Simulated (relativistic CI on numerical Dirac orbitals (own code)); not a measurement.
# Lr XXXIII (Lr³²⁺): levels and lines

The task is the spectrum of Lr³²⁺: levels, purity of their labels, lifetimes and lines; further runs change one setting each.

Program: relativistic CI on numerical Dirac orbitals (own code) version 4. Level of theory: Dirac-Coulomb-Breit CI, KLI orbitals optimised for each configuration, model QED (radiative potential, 1s self-energy scaled to tabulated hydrogen-like ionisation energies). These are calculated values, not measurements, unless marked.

## (1) What is computed

| Quantity | Value |
| --- | --- |
| ion | Lr³²⁺ (Lr XXXIII) |
| nuclear charge | 103 |
| electrons | 71 |
| isotope | A = 266 |
| first configuration typed | [Xe] 4f14 5d3 |

Outer shells as boxes (Hund's rule):

first configuration typed
```
[Xe] core
4f [↑↓][↑↓][↑↓][↑↓][↑↓][↑↓][↑↓]
5d [↑ ][↑ ][↑ ][  ][  ]
```

## (2) CI with the chosen configurations

Settings, as recorded:

```ini
atom Lr  Z=103  charge=32  electrons=71
nucleus A=266  rms_radius_fm=5.9465
hamiltonian dirac-coulomb  breit=on  qed=on  c_scale=1
orbitals kli  potential=per-configuration
slater_scale 1
correlation none
mixing on
configurations
  [Xe] 4f14 5d3
  [Xe] 4f14 5d2 5f
  [Kr] 4d10 4f14 5s2 5p5 5d4
  [Xe] 4f14 5d2 5g
  [Xe] 4f14 5d2 6s
  [Kr] 4d10 4f14 5s 5p6 5d4
  [Xe] 4f14 5d 5f 6s
  [Xe] 4f14 5d2 6p
  [Kr] 4d10 4f14 5s 5p6 5d3 5f
  [Xe] 4f14 5d 6s 6p
  [Xe] 4f14 5d 5f2
  [Xe] 4f14 5f3
  [Xe] 4f14 5f2 5g
  [Xe] 4f14 5f2 6s
  [Xe] 4f14 5f2 6p
  [Xe] 4f14 5d 5g2
  [Xe] 4f14 5f 5g2
  [Xe] 4f14 5g3
  [Xe] 4f14 5g2 6s
  [Xe] 4f14 5g2 6p
  [Xe] 4f14 5d 6s2
  [Xe] 4f14 5f 6s2
  [Xe] 4f14 5g 6s2
  [Xe] 4f14 6s2 6p
  [Kr] 4d10 4f14 5p6 5d5
  [Kr] 4d10 4f14 5p5 5d6
  [Xe] 4f14 5d 5f 6p
  [Xe] 4f14 5f 5g 6p
  [Xe] 4f14 5f 6s 6p
  [Xe] 4f14 5f 6p2
end
```

Run with:

```sh
> python run_levels.py task.json out
```

The settings of every run stand in task.json; they run in order.

Main fields of the result record, rounded:

```text
{
  "status": "converged",
  "levels [i, E_cm, J2, conf, term, w_term, jj, w_jj, g, tau_s, breit_cm, qed_cm]": [
    [0, 0, 3, "5s2 5p6 5d3", "4F", 0.4257, "5d3/2^3", 0.988, 0.7376, "-", 0, 0],
    [1, 169513.2, 5, "5s2 5p6 5d3", "4F", 0.8069, "5d3/2^2 5d5/2", 0.9918, 1.061, 8.992e-06, -3065, 379.5],
    [2, 181776.75, 3, "5s2 5p6 5d3", "4P", 0.3824, "5d3/2^2 5d5/2", 0.9905, 1.172, 1.15e-05, -2969, 374.2],
    [3, 194155.55, 1, "5s2 5p6 5d3", "4P", 0.57, "5d3/2^2 5d5/2", 0.9961, 1.808, 3.014e-05, -3028, 375.1],
    [4, 195114.82, 7, "5s2 5p6 5d3", "2G", 0.4956, "5d3/2^2 5d5/2", 0.9788, 1.042, 0.002302, -3308, 383.3],
    [5, 196397.83, 9, "5s2 5p6 5d3", "2H", 0.4714, "5d3/2^2 5d5/2", 0.9935, 1.038, 72.53, -3379, 379.2],
    [6, 247358.49, 5, "5s2 5p6 5d3", "2D", 0.4611, "5d3/2^2 5d5/2", 0.9699, 1.235, 9.68e-05, -3112, 386.1],
    [7, 359759.02, 7, "5s2 5p6 5d3", "4F", 0.6818, "5d3/2 5d5/2^2", 0.9885, 1.131, 5.069e-06, -6129, 754.3],
    [8, 372706.19, 9, "5s2 5p6 5d3", "4F", 0.497, "5d3/2 5d5/2^2", 0.9844, 1.137, 8.67e-06, -6357, 760.4],
    [9, 379325.92, 3, "5s2 5p6 5d3", "4P", 0.4021, "5d3/2 5d5/2^2", 0.9946, 1.111, 4.45e-06, -5987, 753.6],
    [10, 386183.9, 1, "5s2 5p6 5d3", "2P", 0.5697, "5d3/2 5d5/2^2", 0.9959, 1.523, 6.692e-06, -6043, 755.5],
    [11, 388991.58, 5, "5s2 5p6 5d3", "4P", 0.4333, "5d3/2 5d5/2^2", 0.9704, 1.313, 8.083e-06, -5988, 744.4],
    [12, 396403.53, 11, "5s2 5p6 5d3", "2H", 0.9985, "5d3/2 5d5/2^2", 0.9985, 1.088, 2.166e-05, -6519, 759.6],
    [13, 410779.24, 5, "5s2 5p6 5d3", "2D", 0.4412, "5d3/2 5d5/2^2", 0.9827, 1.09, 1.368e-05, -6183, 758.8],
    [14, 412918.03, 7, "5s2 5p6 5d3", "2F", 0.7688, "5d3/2 5d5/2^2", 0.9881, 1.088, 1.698e-05, -6233, 752],
    [15, 455296.81, 3, "5s2 5p6 5d3", "2D", 0.8078, "5d3/2 5d5/2^2", 0.9722, 0.8777, 9.096e-06, -6013, 761.5],
    [16, 561420.36, 9, "5s2 5p6 5d3", "2G", 0.4894, "5d5/2^3", 0.9888, 1.17, 4.353e-06, -9272, 1135],
    [17, 588486.44, 3, "5s2 5p6 5d3", "2P", 0.426, "5d5/2^3", 0.9751, 1.152, 4.16e-06, -9001, 1127],
    [18, 611585.3, 5, "5s2 5p6 5d3", "2D", 0.5842, "5d5/2^3", 0.9757, 1.172, 3.534e-06, -8953, 1126],
    [19, 1089712.9, 3, "5s2 5p5 5d4", "4P*", 0.2081, "5p3/2^3 5d3/2^4", 0.9498, 1.448, 1.218e-10, -2740, -2372],
    [20, 1236726.5, 5, "5s2 5p5 5d4", "6D*", 0.2741, "5p3/2^3 5d3/2^3 5d5/2", 0.9484, 1.499, 1.156e-10, -5848, -1990],
    [21, 1260574.7, 1, "5s2 5p5 5d4", "4P*", 0.2787, "5p3/2^3 5d3/2^3 5d5/2", 0.9673, 1.771, 5.805e-11, -5782, -2000],
    [22, 1261772.1, 7, "5s2 5p5 5d4", "4D*", 0.2324, "5p3/2^3 5d3/2^3 5d5/2", 0.9238, 1.29, 1.158e-10, -6111, -1976],
    [23, 1264554.9, 9, "5s2 5p5 5d4", "4F*", 0.2905, "5p3/2^3 5d3/2^3 5d5/2", 0.9439, 1.219, 1.46e-10, -6162, -1991],
    [24, 1265893, 3, "5s2 5p5 5d4", "2D*", 0.2623, "5p3/2^3 5d3/2^3 5d5/2", 0.9598, 1.288, 1.264e-10, -5716, -1998],
    [25, 1281843, 11, "5s2 5p5 5d4", "4G*", 0.3242, "5p3/2^3 5d3/2^3 5d5/2", 0.967, 1.161, 2.672e-10, -6324, -1998],
    [26, 1283878.8, 7, "5s2 5p5 5d4", "2G*", 0.2309, "5p3/2^3 5d3/2^3 5d5/2", 0.9423, 1.078, 1.012e-10, -6099, -1979],
    [27, 1297476.6, 5, "5s2 5p5 5d4", "4F*", 0.2471, "5p3/2^3 5d3/2^3 5d5/2", 0.9518, 1.05, 9.89e-11, -5927, -1977],
    [28, 1304216.2, 3, "5s2 5p5 5d4", "4D*", 0.228, "5p3/2^3 5d3/2^3 5d5/2", 0.9044, 1.427, 1.017e-10, -5987, -1970],
    [29, 1315155.2, 5, "5s2 5p5 5d4", "4D*", 0.249, "5p3/2^3 5d3/2^3 5d5/2", 0.9284, 1.256, 7.785e-11, -5835, -1972],
    [30, 1326529, 9, "5s2 5p5 5d4", "2G*", 0.3014, "5p3/2^3 5d3/2^3 5d5/2", 0.9481, 1.133, 3.147e-10, -6145, -1991],
    [31, 1332407.4, 7, "5s2 5p5 5d4", "4F*", 0.253, "5p3/2^3 5d3/2^3 5d5/2", 0.9377, 1.149, 2.006e-10, -6019, -1986],
    [32, 1351980.2, 5, "5s2 5p5 5d4", "4G*", 0.3257, "5p3/2^3 5d3/2^3 5d5/2", 0.7453, 0.8233, 4.09e-12, -5950, -1615],
    [33, 1381417.1, 1, "5s2 5p5 5d4", "4D*", 0.3278, "5p3/2^3 5d3/2^3 5d5/2", 0.8303, 0.7584, 1.633e-12, -5820, -1746],
    [34, 1382227.8, 3, "5s2 5p5 5d4", "2D*", 0.3163, "5p3/2^3 5d3/2^3 5d5/2", 0.7149, 0.8194, 2.503e-12, -5739, -1575],
    "... 165 more rows left out ..."
  ],
  "lines, the strongest and those to the lowest levels [upper, lower, type, S_au, A_per_s, branching]": [
    [1, 0, "M1", 5.079, 1.112e+05, 1],
    [2, 0, "M1", 2.143, 8.68e+04, 0.998],
    [3, 0, "M1", 0.3291, 3.248e+04, 0.9789],
    [6, 0, "M1", 0.1294, 8804, 0.8522],
    [7, 1, "M1", 6.892, 1.6e+05, 0.8111],
    [9, 1, "M1", 0.9536, 5.939e+04, 0.2643],
    [9, 2, "M1", 2.617, 1.36e+05, 0.6054],
    [10, 2, "M1", 0.07645, 8805, 0.05892],
    [11, 1, "M1", 0.269, 1.279e+04, 0.1033],
    [11, 2, "M1", 1.983, 7.931e+04, 0.6411],
    [13, 1, "M1", 0.05232, 3303, 0.04519],
    [14, 1, "M1", 0.07798, 3791, 0.06437],
    [15, 1, "M1", 0.1306, 2.055e+04, 0.187],
    [15, 2, "M1", 0.08037, 1.109e+04, 0.1009],
    [115, 0, "E1", 1.336, 3.401e+12, 0.9394],
    [124, 0, "E1", 2.504, 4.439e+12, 0.9932],
    [151, 5, "E1", 1.675, 1.44e+12, 0.7673],
    [155, 8, "E1", 1.104, 8.88e+11, 0.6057],
    [161, 12, "E1", 1.475, 9.44e+11, 0.6593],
    [169, 8, "E1", 1.075, 6.255e+11, 0.3567],
    [169, 12, "E1", 1.838, 1.02e+12, 0.5818],
    [173, 2, "E1", 0.7176, 1.826e+12, 0.5325],
    [174, 1, "E1", 1.078, 1.876e+12, 0.4738],
    [174, 2, "E1", 0.9518, 1.621e+12, 0.4093],
    [175, 4, "E1", 1.175, 1.173e+12, 0.42],
    [176, 1, "E1", 1.236, 1.63e+12, 0.4172],
    [176, 4, "E1", 0.9719, 1.225e+12, 0.3136],
    [178, 3, "E1", 0.651, 3.359e+12, 0.7934],
    [182, 5, "E1", 5.597, 4.895e+12, 0.992],
    [183, 6, "E1", 1.121, 1.803e+12, 0.5949],
    [184, 4, "E1", 2.759, 2.936e+12, 0.6899],
    [185, 6, "E1", 0.8652, 2.105e+12, 0.7478],
    [189, 6, "E1", 1.388, 1.746e+12, 0.5668],
    [198, 7, "E1", 0.7303, 8.687e+11, 0.3091],
    [199, 7, "E1", 2.168, 2.093e+12, 0.5461],
    [199, 8, "E1", 1.637, 1.545e+12, 0.403]
  ],
  "n_levels_all": 2447,
  "total_energy [Ha]": -37164.961879,
  "configurations [conf, odd, states, E_av_cm, breit_Ha, qed_Ha, corr_Ha]": [
    ["5s2 5p6 5d3", 0, 120, 360102, 57.13, 41.21, "-"],
    ["5s2 5p6 5d2 5f", 1, 630, 1.86403e+06, 57.11, 41.21, "-"],
    ["5s2 5p5 5d4", 1, 1260, 1.98907e+06, 57.09, 41.2, "-"],
    ["5s2 5p6 5d2 5g", 0, 810, 3.22085e+06, 57.11, 41.21, "-"],
    ["5s2 5p6 5d2 6s", 0, 90, 2.11653e+06, 57.14, 41.23, "-"],
    ["5s 5p6 5d4", 0, 420, 3.5325e+06, 57.1, 41.16, "-"],
    ["5s2 5p6 5d 5f 6s", 1, 280, 3.63073e+06, 57.12, 41.23, "-"],
    ["5s2 5p6 5d2 6p", 1, 270, 2.78211e+06, 57.14, 41.21, "-"],
    ["5s 5p6 5d3 5f", 1, 3360, 5.02748e+06, 57.07, 41.15, "-"],
    ["5s2 5p6 5d 6s 6p", 1, 120, 4.5512e+06, 57.14, 41.24, "-"],
    ["5s2 5p6 5d 5f2", 0, 910, 3.38046e+06, 57.09, 41.21, "-"],
    ["5s2 5p6 5f3", 1, 364, 4.90941e+06, 57.07, 41.21, "-"],
    ["5s2 5p6 5f2 5g", 0, 1638, 6.24856e+06, 57.06, 41.21, "-"],
    ["5s2 5p6 5f2 6s", 0, 182, 5.15745e+06, 57.09, 41.23, "-"],
    "... 16 more rows left out ..."
  ],
  "radial 5s2 5p6 5d3 [Ha, bohr]": {"<r^-3>(5d)": 175.76, "<r^1>(5d)": 0.60868, "<r^2>(5d)": 0.41654, "<r^4>(5d)": 0.24033, "F2(5d,5d)": 0.77737, "F4(5d,5d)": 0.53893, "zeta(5d)": 0.3469},
  "radial 5s2 5p6 5d2 5f [Ha, bohr]": {"<r^-3>(5d)": 175.9, "<r^1>(5d)": 0.60861, "<r^2>(5d)": 0.41649, "<r^4>(5d)": 0.24038, "F2(5d,5d)": 0.77731, "F4(5d,5d)": 0.53884, "zeta(5d)": 0.34776, "<r^-3>(5f)": 35.121, "<r^1>(5f)": 0.64865, "<r^2>(5f)": 0.47692, "<r^4>(5f)": 0.3251, "<r^6>(5f)": 0.28674, "F2(5d,5f)": 0.73933, "F4(5d,5f)": 0.50703, "G1(5d,5f)": 0.91331, "G3(5d,5f)": 0.58952, "G5(5d,5f)": 0.43263, "zeta(5f)": 0.060175},
  "ionisation_energy [eV]": 1020.75
}
```

It took 2.2 s on 1 thread of Intel Xeon 6975P-C (Granite Rapids), shared host.

The same levels in spectroscopic notation (° marks odd parity):

```tsv
level	energy (cm⁻¹)	LS purity (%)	jj purity (%)	radiative lifetime (s)
5d3 [5d3/2^3] J=3/2	0.0	43	99	-
5d3 4F5/2	169513	81	99	9e-06
5d3 [5d3/2^2 5d5/2] J=3/2	181777	38	99	1.1e-05
5d3 [5d3/2^2 5d5/2] J=1/2	194156	57	100	3e-05
5d3 [5d3/2^2 5d5/2] J=7/2	195115	50	98	0.0023
5d3 [5d3/2^2 5d5/2] J=9/2	196398	47	99	73
5d3 [5d3/2^2 5d5/2] J=5/2 (ii)	247358	46	97	9.7e-05
5d3 [5d3/2 5d5/2^2] J=7/2	359759	68	99	5.1e-06
5d3 [5d3/2 5d5/2^2] J=9/2	372706	50	98	8.7e-06
5d3 [5d3/2 5d5/2^2] J=3/2	379326	40	99	4.4e-06
5d3 [5d3/2 5d5/2^2] J=1/2	386184	57	100	6.7e-06
5d3 [5d3/2 5d5/2^2] J=5/2	388992	43	97	8.1e-06
5d3 2H11/2	396404	100	100	2.2e-05
5d3 [5d3/2 5d5/2^2] J=5/2 (ii)	410779	44	98	1.4e-05
```

Where the configurations lie:

```tsv
configuration	levels among the lowest 60	parity	lowest (eV)	highest (eV)
5d3	19	even	0.00	75.83
5p5 5d4	40	odd	135.11	187.26
5d2 5f	1	odd	187.26	187.26
```

The strongest allowed lines among the lowest 200 of 2447 levels, ranked by gA:

```tsv
upper	lower	wavelength (nm)	A (1/s)
5d2 5f [5d3/2 5d5/2 5f5/2] J=11/2° (ii)	5d3 [5d3/2^2 5d5/2] J=9/2	5.780	4.89e+12
5d2 5f [5d3/2 5d5/2 5f5/2] J=9/2° (iii)	5d3 [5d3/2^2 5d5/2] J=7/2	5.753	2.94e+12
5d2 5f [5d3/2^2 5f5/2] J=5/2°	5d3 [5d3/2^3] J=3/2	5.754	4.44e+12
5d2 5f [5d5/2^2 5f5/2] J=9/2°	5d3 [5d3/2 5d5/2^2] J=7/2	5.943	2.09e+12
5d2 5f [5d5/2^2 5f5/2] J=9/2°	5d3 [5d3/2 5d5/2^2] J=9/2	5.989	1.54e+12
5d2 5f [5d3/2 5d5/2 5f5/2] J=9/2° (ii)	5d3 [5d3/2^2 5d5/2] J=9/2	6.177	1.44e+12
5d2 5f 2F°7/2 + 2G° (iv)	5d3 [5d3/2^2 5d5/2] J=5/2 (ii)	5.861	1.75e+12
5d2 5f [5d3/2^2 5f5/2] J=3/2°	5d3 [5d3/2^3] J=3/2	5.839	3.4e+12
5d2 5f [5d3/2 5d5/2 5f5/2] J=7/2° (iii)	5d3 4F5/2	5.770	1.63e+12
5d2 5f 2H°11/2	5d3 2H11/2	6.725	1.02e+12
```

(Part 1 of 2 ends here.)
